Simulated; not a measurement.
# Mg4C3: a trial structure relaxed, part 2 of 2

Where does this trial cell of Mg4C3 go when cell and atoms are let free?

DFT PBE, scalar-relativistic, plane waves, PAW. Earlier steps stand in the parts before.

**4. Final relaxation**

The end of the coarse run is made exact in the group found at a tolerance of 0.06 Å and reduced to its primitive cell.

Input file input.yaml:

```yaml
crystal:
  lattice:
    - [4.5166546181, 0.0, 0.0]
    - [-2.2583273091, 3.9115376394, 0.0]
    - [0.0, 0.0, 5.1104751252]
  atoms:
    - { symbol: Mg, position: [0.0, 0.0, 0.2356587822] }
    - { symbol: Mg, position: [0.0, 0.0, 0.7643412178] }
    - { symbol: Mg, position: [0.3333333333, 0.6666666667, 0.5] }
    - { symbol: Mg, position: [0.6666666667, 0.3333333333, 0.5] }
    - { symbol: C, position: [0.5, 0.0, 0.0] }
    - { symbol: C, position: [0.0, 0.5, 0.0] }
    - { symbol: C, position: [0.5, 0.5, 0.0] }
basis:
  ecutwfc: 420
kpoints:
  mp_grid: { grid: [9, 9, 8] }
hamiltonian:
  xc: pbe
scf:
  occupations: { method: gaussian, width: 0.1 }
output:
  forces: true
  stress: true
  eigenvalues: true
relax:
  adjacent_minimum: "off"
  f_tol: 0.01
  max_steps: 80
  cell: { stress_tol: 0.05 }
```

On the command line:

```console
$ dft run input.yaml --threads 1 --pin off --max-ram 2048MiB --backend cpu --events-out ev --progress --plain --runs-dir out
```

Output:

```text
Warning: RAYON_NUM_THREADS=1 ignored (pool sized by the plan → 1); use --threads N
Engine: dft, x86_64-unknown-linux-gnu
Pseudopotentials: kind: paw
Pseudopotential: Mg, paw, valence charge 10, recommended cutoff 420 eV (normal), Mg.paw
Pseudopotential: C, paw, valence charge 4, recommended cutoff 420 eV (normal), C.paw
Functional definition: PBE
  parameter kappa = 0.804
  parameter beta = 0.06672455060314922
  exchange = pbe_x(kappa = kappa, mu = beta*pi^2/3)
  correlation = pbe_c(beta = beta)
Crystal: 7 atoms, lattice volume = 90.287 Å³
Basis set: ecut = 420 eV, 1811 PW (Γ), exchange–correlation on 64×64×72 points (8 copies of the dense FFT grid, shifted against one another)
Bands: 33, of which v1, the nominal top of the filled ones, is band 26 counted from 1 (25 counted from 0)
Symmetry: 24 space group operations
Space group: P6/mmm (ITA 191), of the structure as read, at distance tolerance 4.5e-5 Å
k-points: 60 of 648
Non-local potential: Mg, projectors of the file, l = 0: 3, l = 1: 2, l = 2: 1
Non-local potential: C, projectors of the file, l = 0: 2, l = 1: 2, l = 2: 1
PAW form: soft (Blöchl's): semilocal exchange-correlation on the pseudo side does not see the compensation charge
PAW one-centre angular grid: Mg, 110 points (default); XC on 64 Gauss nodes
PAW one-centre angular grid: C, 110 points (default); XC on 64 Gauss nodes
Initial density: superposition of atomic densities (neutral atoms: chi_scale 0, normalization atom), corrected by the library's trained network
Initial wavefunctions: pseudopotential atomic-orbital guess
Functional: x = pbe(κ = 0.804, μ = 0.2195149727645171), c = pbe(β = 0.06672455060314922)
SCF iter   1: F=—  HF=-8436.766979 eV  |F-HF|=—  |Δ(HF+E_count)|=         —  Δρ=4.64e-3  dr2=2.89e-2  ethr=1.77e-3  ⟨swp⟩=5.6  Hψ=8032  notcnv=0  defer=1
preconditioner: auto → Kerker (q_TF=auto, 2.489 Å⁻¹)  [metal: Δε(μ)=0.036 eV  Ē_g=7.827 eV  σ=0.100 eV  W_gap=0.20  n_scr=22 (ndim 8)  ℏωp=17.5 eV  f_vac=0.000  D(μ)=3.78/eV (n_scr^D=22)]
SCF iter   2: F=—  HF=-8436.762794 eV  |F-HF|=—  |Δ(HF+E_count)|=   4.19e-3  Δρ=2.60e-3  dr2=9.07e-3  ethr=5.57e-5  ⟨swp⟩=1.2  Hψ=2496  notcnv=0  defer=2
SCF iter   3: F=—  HF=-8436.761222 eV  |F-HF|=—  |Δ(HF+E_count)|=   1.57e-3  Δρ=4.53e-4  dr2=2.13e-4  ethr=1.74e-5  ⟨swp⟩=1.9  Hψ=2052  notcnv=0  defer=2
SCF iter   4: F=—  HF=-8436.761191 eV  |F-HF|=—  |Δ(HF+E_count)|=   3.11e-5  Δρ=1.36e-4  dr2=1.62e-5  ethr=4.10e-7  ⟨swp⟩=2.9  Hψ=3571  notcnv=0  defer=2
SCF iter   5: F=—  HF=-8436.761177 eV  |F-HF|=—  |Δ(HF+E_count)|=   1.40e-5  Δρ=4.20e-5  dr2=1.42e-6  ethr=3.12e-8  ⟨swp⟩=2.1  Hψ=3264  notcnv=0  defer=2
SCF iter   6: F=-8436.761177 eV  HF=-8436.761177 eV  |F-HF|=2.87e-8  |Δ(HF+E_count)|=   1.53e-8  Δρ=9.40e-6  dr2=9.49e-8  ethr=1.92e-10  ⟨swp⟩=6.6  Hψ=8941  notcnv=0
SCF 1 converged in 6 iterations: F = -8436.761177 eV  dr2 = 9.49e-8
relax step   1: F+E_penalty+E_count = -8436.76117679 eV  Δ(F+E_penalty+E_count) = +0.000e0 eV  max|allowed force component| = 3.036e-1 eV/Å  Δτ_max = 0.0000 Å  P = -0.179 GPa  Ω = 90.287 Å³  (6 SCF iters, dr2 threshold 1.00e-7 eV, accepted)
Crystal: 7 atoms, lattice volume = 90.013 Å³
Basis set: ecut = 420 eV, 1799 PW (Γ), exchange–correlation on 64×64×72 points (8 copies of the dense FFT grid, shifted against one another)
Initial density: handed on by an earlier stage of this run
Initial wavefunctions: those handed on with the density
iter 1 solved again at ethr=3.80e-5 eV; its pass at ethr=3.10e-3 eV (dr2=1.98e-2 eV) is discarded
SCF iter   1: F=—  HF=-8436.792727 eV  |F-HF|=—  |Δ(HF+E_count)|=         —  Δρ=2.42e-3  dr2=1.98e-2  ethr=3.80e-5  ⟨swp⟩=1.1  Hψ=9781  notcnv=0
preconditioner: auto → Kerker (q_TF=auto, 2.490 Å⁻¹)  [metal: Δε(μ)=0.021 eV  Ē_g=7.822 eV  σ=0.100 eV  W_gap=0.12  n_scr=20 (ndim 8)  ℏωp=17.5 eV  f_vac=0.000  D(μ)=3.76/eV (n_scr^D=22)]
SCF iter   2: F=—  HF=-8436.790455 eV  |F-HF|=—  |Δ(HF+E_count)|=   2.27e-3  Δρ=1.29e-3  dr2=6.31e-3  ethr=3.80e-5  ⟨swp⟩=1.0  Hψ=1980  notcnv=0
SCF iter   3: F=—  HF=-8436.789355 eV  |F-HF|=—  |Δ(HF+E_count)|=   1.10e-3  Δρ=3.13e-4  dr2=1.71e-4  ethr=1.21e-5  ⟨swp⟩=1.9  Hψ=2155  notcnv=0
SCF iter   4: F=—  HF=-8436.789276 eV  |F-HF|=—  |Δ(HF+E_count)|=   7.84e-5  Δρ=7.33e-5  dr2=8.17e-6  ethr=3.28e-7  ⟨swp⟩=2.0  Hψ=2524  notcnv=0
SCF iter   5: F=—  HF=-8436.789274 eV  |F-HF|=—  |Δ(HF+E_count)|=   2.73e-6  Δρ=2.77e-5  dr2=1.24e-6  ethr=1.57e-8  ⟨swp⟩=2.0  Hψ=3373  notcnv=0
SCF iter   6: F=-8436.789273 eV  HF=-8436.789273 eV  |F-HF|=6.18e-8  |Δ(HF+E_count)|=   4.25e-7  Δρ=7.17e-6  dr2=9.95e-8  ethr=1.35e-9  ⟨swp⟩=5.6  Hψ=7554  notcnv=0
SCF 2 converged in 6 iterations: F = -8436.789273 eV  dr2 = 9.95e-8
relax step   2: F+E_penalty+E_count = -8436.78927302 eV  Δ(F+E_penalty+E_count) = -2.810e-2 eV  max|allowed force component| = 1.399e-1 eV/Å  Δτ_max = 0.0029 Å  P = -0.156 GPa  Ω = 90.013 Å³  energy of the carried Pulay correction = +2.803e-4 eV  (6 SCF iters, dr2 threshold 7.00e-7 eV, accepted)
Crystal: 7 atoms, lattice volume = 88.382 Å³
Basis set: ecut = 420 eV, 1727 PW (Γ), exchange–correlation on 64×64×72 points (8 copies of the dense FFT grid, shifted against one another)
iter 1 solved again at ethr=4.64e-5 eV; its pass at ethr=3.10e-3 eV (dr2=2.41e-2 eV) is discarded
SCF iter   1: F=—  HF=-8436.787606 eV  |F-HF|=—  |Δ(HF+E_count)|=         —  Δρ=3.71e-3  dr2=2.42e-2  ethr=4.64e-5  ⟨swp⟩=1.1  Hψ=9790  notcnv=0
preconditioner: auto → Kerker (q_TF=auto, 2.497 Å⁻¹)  [metal: Δε(μ)=0.020 eV  Ē_g=7.862 eV  σ=0.100 eV  W_gap=0.11  n_scr=20 (ndim 8)  ℏωp=17.7 eV  f_vac=0.000  D(μ)=4.18/eV (n_scr^D=28)]
SCF iter   2: F=—  HF=-8436.784622 eV  |F-HF|=—  |Δ(HF+E_count)|=   2.98e-3  Δρ=2.19e-3  dr2=8.67e-3  ethr=4.64e-5  ⟨swp⟩=1.0  Hψ=1991  notcnv=0
SCF iter   3: F=—  HF=-8436.782888 eV  |F-HF|=—  |Δ(HF+E_count)|=   1.73e-3  Δρ=4.55e-4  dr2=3.02e-4  ethr=1.67e-5  ⟨swp⟩=2.0  Hψ=2268  notcnv=0
SCF iter   4: F=—  HF=-8436.782782 eV  |F-HF|=—  |Δ(HF+E_count)|=   1.06e-4  Δρ=1.07e-4  dr2=1.20e-5  ethr=5.81e-7  ⟨swp⟩=2.0  Hψ=2385  notcnv=0
SCF iter   5: F=—  HF=-8436.782778 eV  |F-HF|=—  |Δ(HF+E_count)|=   3.54e-6  Δρ=3.68e-5  dr2=1.99e-6  ethr=2.32e-8  ⟨swp⟩=2.0  Hψ=3375  notcnv=0
SCF iter   6: F=-8436.782777 eV  HF=-8436.782777 eV  |F-HF|=5.10e-8  |Δ(HF+E_count)|=   6.24e-7  Δρ=8.80e-6  dr2=1.08e-7  ethr=1.35e-9  ⟨swp⟩=6.3  Hψ=7711  notcnv=0
SCF 3 converged in 6 iterations: F = -8436.782777 eV  dr2 = 1.08e-7
relax step   3: F+E_penalty+E_count = -8436.78277738 eV  Δ(F+E_penalty+E_count) = +6.496e-3 eV  max|allowed force component| = 3.375e-1 eV/Å  Δτ_max = 0.0202 Å  P = +0.948 GPa  Ω = 88.382 Å³  energy of the carried Pulay correction = +1.967e-3 eV  (6 SCF iters, dr2 threshold 7.00e-7 eV, rejected (line search))
[... 13 lines left out ...]
relax step   4: F+E_penalty+E_count = -8436.80040466 eV  Δ(F+E_penalty+E_count) = -1.113e-2 eV  max|allowed force component| = 2.427e-1 eV/Å  Δτ_max = 0.0079 Å  P = -0.413 GPa  Ω = 90.059 Å³  energy of the carried Pulay correction = +2.336e-4 eV  (8 SCF iters, accepted)
[... 11 lines left out ...]
relax step   5: F+E_penalty+E_count = -8436.80411563 eV  Δ(F+E_penalty+E_count) = -3.711e-3 eV  max|allowed force component| = 2.389e-2 eV/Å  Δτ_max = 0.0080 Å  P = +0.060 GPa  Ω = 89.492 Å³  energy of the carried Pulay correction = +8.160e-4 eV  (6 SCF iters, dr2 threshold 7.00e-7 eV, accepted)
[... 12 lines left out ...]
relax step   6: F+E_penalty+E_count = -8436.80403716 eV  Δ(F+E_penalty+E_count) = +7.848e-5 eV  max|allowed force component| = 4.521e-3 eV/Å  Δτ_max = 0.0011 Å  P = -0.026 GPa  Ω = 89.600 Å³  energy of the carried Pulay correction = +7.043e-4 eV  (6 SCF iters, dr2 threshold 3.57e-8 eV, accepted)
[... 11 lines left out ...]
relax step   7: F+E_penalty+E_count = -8436.80392804 eV  Δ(F+E_penalty+E_count) = +1.091e-4 eV  max|allowed force component| = 4.544e-3 eV/Å  Δτ_max = 0.0000 Å  P = -0.037 GPa  Ω = 89.600 Å³  stress off target by 9.26e-2 GPa  SCF on the basis re-selected at this cell (its energy is not comparable with the rows above)  (6 SCF iters)
[... 13 lines left out ...]
relax step   8: F+E_penalty+E_count = -8436.80400081 eV  Δ(F+E_penalty+E_count) = -7.276e-5 eV  max|allowed force component| = 1.416e-4 eV/Å  Δτ_max = 0.0000 Å  P = +0.002 GPa  Ω = 89.547 Å³  energy of the carried Pulay correction = +5.576e-5 eV  (6 SCF iters, dr2 threshold 2.14e-8 eV, accepted)
iter 1 solved again at ethr=9.34e-8 eV; its pass at ethr=3.10e-3 eV (dr2=4.86e-5 eV) is discarded
SCF iter   1: F=—  HF=-8436.803968 eV  |F-HF|=—  |Δ(HF+E_count)|=         —  Δρ=2.23e-6  dr2=1.31e-9  ethr=9.34e-8  ⟨swp⟩=2.7  Hψ=12539  notcnv=0
eigensolver tolerance schedule: the retry pair's looser diagonalisation over-reported the residual by 37199.84 of it (diagonalisation noise at an unbounded share of the residual, at the tolerance the schedule requests for it); recorded, not acted on — ethr = c·dr2/N_el stays at c = 1.0e-1
SCF iter   2: F=—  HF=-8436.803953 eV  |F-HF|=—  |Δ(HF+E_count)|=   1.51e-5  Δρ=1.31e-6  dr2=4.54e-10  ethr=2.51e-12  ⟨swp⟩=3.0  Hψ=4560  notcnv=0
SCF iter   3: F=—  HF=-8436.803953 eV  |F-HF|=—  |Δ(HF+E_count)|=  6.55e-10  Δρ=7.39e-7  dr2=1.46e-10  ethr=1.00e-12  ⟨swp⟩=2.2  Hψ=3288  notcnv=0
iter 4 did not close the SCF: its close was put off for the readings that it lacked (scf_convergence_deferred on its scf_iter line)
SCF iter   4: F=-8436.803953 eV  HF=-8436.803953 eV  |F-HF|=0.00e0  |Δ(HF+E_count)|=  3.37e-10  Δρ=1.30e-7  dr2=1.76e-11  ethr=1.00e-12  ⟨swp⟩=1.9  Hψ=2338  notcnv=0
iter 5 did not close the SCF: its close was put off for the readings that it lacked (scf_convergence_deferred on its scf_iter line)
SCF iter   5: F=-8436.803953 eV  HF=-8436.803953 eV  |F-HF|=3.64e-12  |Δ(HF+E_count)|=  3.64e-12  Δρ=6.66e-8  dr2=6.17e-12  ethr=1.00e-12  ⟨swp⟩=1.0  Hψ=1980  notcnv=0
iter 6 did not close the SCF: its close was put off for the readings that it lacked (scf_convergence_deferred on its scf_iter line)
SCF iter   6: F=-8436.803953 eV  HF=-8436.803953 eV  |F-HF|=1.82e-12  |Δ(HF+E_count)|=  1.82e-12  Δρ=4.40e-8  dr2=2.27e-12  ethr=1.00e-12  ⟨swp⟩=1.0  Hψ=1980  notcnv=0
iter 7 did not close the SCF: its close was put off for the readings that it lacked (scf_convergence_deferred on its scf_iter line)
SCF iter   7: F=-8436.803953 eV  HF=-8436.803953 eV  |F-HF|=1.82e-12  |Δ(HF+E_count)|=    0.00e0  Δρ=1.28e-8  dr2=1.53e-13  ethr=1.00e-12  ⟨swp⟩=1.0  Hψ=1980  notcnv=0
SCF iter   8: F=-8436.803953 eV  HF=-8436.803953 eV  |F-HF|=1.82e-12  |Δ(HF+E_count)|=    0.00e0  Δρ=4.42e-9  dr2=1.88e-14  ethr=1.00e-12  ⟨swp⟩=1.1  Hψ=4214  notcnv=0
SCF 9 converged in 8 iterations: F = -8436.803953 eV  dr2 = 1.88e-14
relax step   9: F+E_penalty+E_count = -8436.80395322 eV  Δ(F+E_penalty+E_count) = +4.758e-5 eV  max|allowed force component| = 1.490e-4 eV/Å  Δτ_max = 0.0000 Å  P = +0.001 GPa  Ω = 89.547 Å³  stress off target by 5.18e-3 GPa  SCF on the basis re-selected at this cell (its energy is not comparable with the rows above)  (8 SCF iters)
basis re-selected at this cell: Δ(F+E_penalty+E_count) = +4.758e-5 eV, ΔP = -0.000 GPa vs the last step (what re-selecting the basis moved, of the pressure what is left beyond the Pulay correction that the steps carried, after the strain that the cell walked since its last selection, with what the two solves' SCF thresholds leave and, on support functions, any second-order correction that the steps lacked; it is no measure of the basis error at this ecutwfc). This SCF's stress stands 5.18e-3 GPa from its target on what of the cell is left free (relax.cell.stress_tol is 5.00e-2 GPa) and its largest allowed force component is 1.49e-4 eV/Å (relax.f_tol is 1.00e-2 eV/Å): within both
SCF converged after 8 iterations
Free energy (F): -8436.803953 eV
Harris-Foulkes:  -8436.803953 eV  (|F-HF|=1.82e-12)
Internal energy: -8436.785124 eV  (E = F + TS)
E sigma→0 (E₀):  -8436.794539 eV
Entropy (-TS):   -0.018829 eV (-2.690 meV/atom)
Fermi energy:    8.388852 eV
--- Per-component energies (eV) ---
  E_band       = -1286.034258
  E_kinetic    = 540.532159
  E_local      = -6177.073890  (includes V_loc(G=0)·N_el)
  E_nonlocal   = 465.113266
  E_hartree    = 2164.469345
  E_xc         = -255.375879
  E_vxc        = -322.046529  (∫ρ·V_xc dr)
  E_paw        = -1460.347159  (= ΣΔE_a)
  E_vpaw       = -121.497953  (= ΣTr[D̂ρ^β])
  E_aug_tail   = 0.000002  (compensation charges beyond the density's cutoff)
  E_ewald      = -3714.102969
  E_smearing   = -0.018829  (= −TS)
  E_closure    = 0.000000  (closes the sum)
  Σ components = -8436.803953   (vs F -8436.803953, Δ=0.00e0)
--- Forces (eV/Å), atoms counted from 1 ---
  atom   1  Mg     0.00000000     0.00000000     0.00014903
  atom   2  Mg    -0.00000000     0.00000000    -0.00014903
  atom   3  Mg     0.00000000    -0.00000000     0.00000000
  atom   4  Mg     0.00000000     0.00000000     0.00000000
  atom   5  C     -0.00000000     0.00000000     0.00000000
  atom   6  C      0.00000000     0.00000000     0.00000000
  atom   7  C     -0.00000000     0.00000000     0.00000000
  max |Σ_I F_I| component: 1.27e-17 eV/Å
--- Stress (GPa, compression-positive) ---
       -0.000759      -0.000000       0.000000
       -0.000000      -0.000759       0.000000
        0.000000       0.000000       0.005184
  P = ⅓ Tr σ = 0.0012 GPa (0.012 kbar)
--- Band table (eV; the first three rows and the last of 60) ---
  k-point 0: bands = ["-67.4091", "-67.3729", "-67.3156", "-67.2968", "-34.3624", "-34.1249", "-34.1249", "-34.1232", "-34.1232", "-34.1016", "-34.0883", "-34.0883", "-34.0359", "-34.0359", "-34.0319", "-34.0131", "-4.6196", "1.3993", "1.3993", "3.4005", "3.4007", "3.6445", "4.4809", "4.4809", "8.5721", "8.5721", "9.8803", "11.0429", "11.0429", "11.5461", "11.5461", "12.6598", "13.9694"]
  k-point 1: bands = ["-67.4082", "-67.3738", "-67.3156", "-67.2968", "-34.3549", "-34.1237", "-34.1237", "-34.1232", "-34.1232", "-34.1092", "-34.0898", "-34.0898", "-34.0356", "-34.0356", "-34.0320", "-34.0131", "-4.5938", "1.4090", "1.4090", "2.4996", "3.4103", "4.4996", "4.4996", "4.7026", "8.3869", "8.3869", "9.9487", "10.8201", "10.8201", "11.8692", "11.8692", "12.6608", "13.4492"]
  k-point 2: bands = ["-67.4058", "-67.3761", "-67.3156", "-67.2968", "-34.3344", "-34.1298", "-34.1232", "-34.1232", "-34.1203", "-34.1203", "-34.0939", "-34.0939", "-34.0349", "-34.0349", "-34.0323", "-34.0131", "-4.5288", "1.4330", "1.4330", "1.7049", "3.4347", "4.5464", "4.5464", "5.9528", "8.0297", "8.0297", "10.1019", "10.3818", "10.3818", "12.5757", "12.6099", "12.6099", "12.6641"]
  k-point 59: bands = ["-67.4017", "-67.3800", "-67.3063", "-67.3063", "-34.2944", "-34.1787", "-34.1247", "-34.1142", "-34.1142", "-34.1099", "-34.1099", "-34.0686", "-34.0686", "-34.0313", "-34.0210", "-34.0210", "-2.4615", "-2.4615", "-0.2050", "3.7744", "3.7744", "4.2927", "6.1353", "6.6018", "6.6018", "9.3848", "10.4292", "10.4292", "10.9702", "10.9702", "12.3462", "13.8744", "13.8744"]
--- Relaxed structure (7 steps of the walk, 6 accepted, 2 SCFs on fresh bases) ---
  F+E_penalty+E_count = -8436.80395322 eV   max|allowed force component| = 1.490e-4 eV/Å   (the final SCF, on the basis selected at the relaxed cell)
  cell:  # Å, volume = 89.5475 Å³
    - [4.576707177750924, 2.9251204381383796e-11, 0.0]
    - [-2.2883535889007947, 3.963544681600257, 0.0]
    - [0.0, 0.0, 4.936468496202613]
  atoms:
    - { symbol: Mg, position: [3.8039358291558214e-35, 5.01898901589674e-35, 0.23532772373906014] }
    - { symbol: Mg, position: [-2.606887992559583e-35, 2.1468215007591687e-35, 0.7646722762609396] }
    - { symbol: Mg, position: [0.33333333333333337, 0.6666666666666667, 0.49999999999999994] }
    - { symbol: Mg, position: [0.6666666666666667, 0.33333333333333326, 0.49999999999999994] }
    - { symbol: C, position: [0.5, -8.077935669463161e-28, 0.0] }
    - { symbol: C, position: [0.0, 0.49999999999999994, 0.0] }
    - { symbol: C, position: [0.5, 0.49999999999999994, 0.0] }
```

It took 51 s on 1 thread of Intel Xeon 6975P-C (Granite Rapids), shared host; peak memory 0.47 GiB.

Step by step:

```
step  E - E(step 1) (eV/cell)  largest force component (eV/Å)  pressure (GPa)  volume (Å³)
   1                   0.0000                          0.3036           -0.18        90.29
   2                  -0.0281                          0.1399           -0.16        90.01
   3                  -0.0216                          0.3375            0.95        88.38
   4                  -0.0392                          0.2427           -0.41        90.06
   5                  -0.0429                          0.0239            0.06        89.49
   6                  -0.0429                          0.0045           -0.03        89.60
   7                  -0.0428                          0.0045           -0.04        89.60
   8                  -0.0428                          0.0001            0.00        89.55
   9                  -0.0428                          0.0001            0.00        89.55
```

Step 1 is the start. Steps 7, 9 each repeat the geometry before them on a plane-wave basis chosen anew, so the energy can jump there without any move. Step 3 was tried and not accepted.

|  | before | after | change |
| --- | --- | --- | --- |
| a (Å) | 4.517 | 4.577 | +1.3 % |
| b (Å) | 4.517 | 4.577 | +1.3 % |
| c (Å) | 5.110 | 4.936 | -3.4 % |
| volume (Å³/atom) | 12.90 | 12.79 | -0.8 % |
| shortest distance (Å) | 2.258 | 2.288 | +1.3 % |
| space group (0.01 Å) | P6/mmm | P6/mmm | same |

The run keeps the 24 symmetry operations of the start, so it could not have lowered the symmetry.

**5. The same system, input altered**

Input file input.yaml:

```yaml
crystal:
  lattice:
    - [4.5767071778, 0.0, 0.0]
    - [-2.2883535889, 3.9635446816, 0.0]
    - [0.0, 0.0, 4.9364684962]
  atoms:
    - { symbol: Mg, position: [0.0, 0.0, 0.2353277237] }
    - { symbol: Mg, position: [0.0, 0.0, 0.7646722763] }
    - { symbol: Mg, position: [0.3333333333, 0.6666666667, 0.5] }
    - { symbol: Mg, position: [0.6666666667, 0.3333333333, 0.5] }
    - { symbol: C, position: [0.5, 0.0, 0.0] }
    - { symbol: C, position: [0.0, 0.5, 0.0] }
    - { symbol: C, position: [0.5, 0.5, 0.0] }
basis:
  ecutwfc: 420
kpoints:
  mp_grid: { grid: [9, 9, 8] }
hamiltonian:
  xc: pbe
scf:
  occupations: { method: gaussian, width: 0.1 }
  max_iter: 50
output:
  forces: true
  eigenvalues: true
  stress: true
total_charge: 10
```

On the command line:

```console
$ dft run input.yaml --threads 1 --pin off --max-ram 2048MiB --backend cpu --events-out ev --progress --plain --runs-dir out
```

Output, shortened:

```text
Warning: RAYON_NUM_THREADS=1 ignored (pool sized by the plan → 1); use --threads N
[...]
[... 4 set-up lines as earlier in the session ...]
[...]
Crystal: 7 atoms, lattice volume = 89.547 Å³
Basis set: ecut = 420 eV, 1751 PW (Γ), exchange–correlation on 64×64×72 points (8 copies of the dense FFT grid, shifted against one another)
Bands: 28, of which v1, the nominal top of the filled ones, is band 21 counted from 1 (20 counted from 0)
[... 2 set-up lines as earlier in the session ...]
k-points: 60 of 648
[...]
SCF iter   1: F=—  HF=-8594.250804 eV  |F-HF|=—  |Δ(HF+E_count)|=         —  Δρ=5.10e-1  dr2=2.09e2  ethr=1.77e-3  ⟨swp⟩=6.1  Hψ=8780  notcnv=0  defer=11
[...]
SCF iter  12: F=-8504.551128 eV  HF=-8504.551128 eV  |F-HF|=2.90e-9  |Δ(HF+E_count)|=   1.43e-7  Δρ=2.35e-6  dr2=1.59e-8  ethr=2.38e-10  ⟨swp⟩=11.5  Hψ=8061  notcnv=0
[...]
SCF converged after 12 iterations
Free energy (F): -8504.551128 eV
[...]
E sigma→0 (E₀):  -8504.539659 eV
Entropy (-TS):   -0.022937 eV (-3.277 meV/atom)
Fermi energy:    4.421615 eV
[...]
--- Forces (eV/Å), atoms counted from 1 ---
  atom   1  Mg     0.00000000     0.00000000     0.19211037
  atom   2  Mg     0.00000000     0.00000000    -0.19211037
  atom   3  Mg     0.00000000     0.00000000     0.00000000
  atom   4  Mg     0.00000000    -0.00000000     0.00000000
  atom   5  C      0.00000000    -0.00000000     0.00000000
  atom   6  C      0.00000000     0.00000000     0.00000000
  atom   7  C     -0.00000000     0.00000000     0.00000000
[...]
--- Stress (GPa, compression-positive) ---
       80.317397       0.000000       0.000000
        0.000000      80.317397       0.000000
        0.000000       0.000000      98.946141
  P = ⅓ Tr σ = 86.5270 GPa (865.270 kbar)
--- Band table (eV; the first three rows and the last of 60) ---
[...]
```

It took 6.8 s on 1 thread of Intel Xeon 6975P-C (Granite Rapids), shared host; peak memory 0.43 GiB.

**6. A look at that input**

This run ends as converged. It gives a pressure of 87 GPa, far from the sound run.

Look at the input: total_charge is 10. The net charge is not the one intended, so the run treats another number of electrons.

To undo it: delete total_charge (the default then holds).

| run | ending | energy change | pressure (GPa) | gap (eV) | force (eV/Å) | cycles | time |
| --- | --- | --- | --- | --- | --- | --- | --- |
| step 4 | converged | - | 0.0 | 0.00 | 0.00 | - | 51 s |
| altered | converged | not comparable | 86.5 | 0.00 | 0.19 | 12 | 6.8 s |

After a change of charge the difference of the totals has no physical meaning; the pressure goes from 0.0 to 86.5 GPa and the largest force goes from 0.00 to 0.19 eV/Å. A charged periodic cell is neutralised by a uniform background, so its energy and pressure also depend on the cell's size.

**7. Outcome**

The summary covers parts 1 to 2. Changes of volume or cell count from the first structure of part 1.

| quantity | value |
| --- | --- |
| symmetry at the end (tolerance 0.05 Å) | space group P6/mmm (No. 191) |
| conventional cell | a = 4.577 Å, b = 4.577 Å, c = 4.936 Å, α = 90.00°, β = 90.00°, γ = 120.00° |
| volume | 12.79 Å³/atom |
| energy over the elements | +1.61 eV/atom |
| gap on the mesh | none (metal) |

The space group P6/mmm (No. 191) is kept, and the volume per atom shrinks by 20.6 % from the first guess. The formation energy is positive, so the separate elements lie lower. No finished test with a distortion of lower symmetry is shown, so the end may be a saddle point.
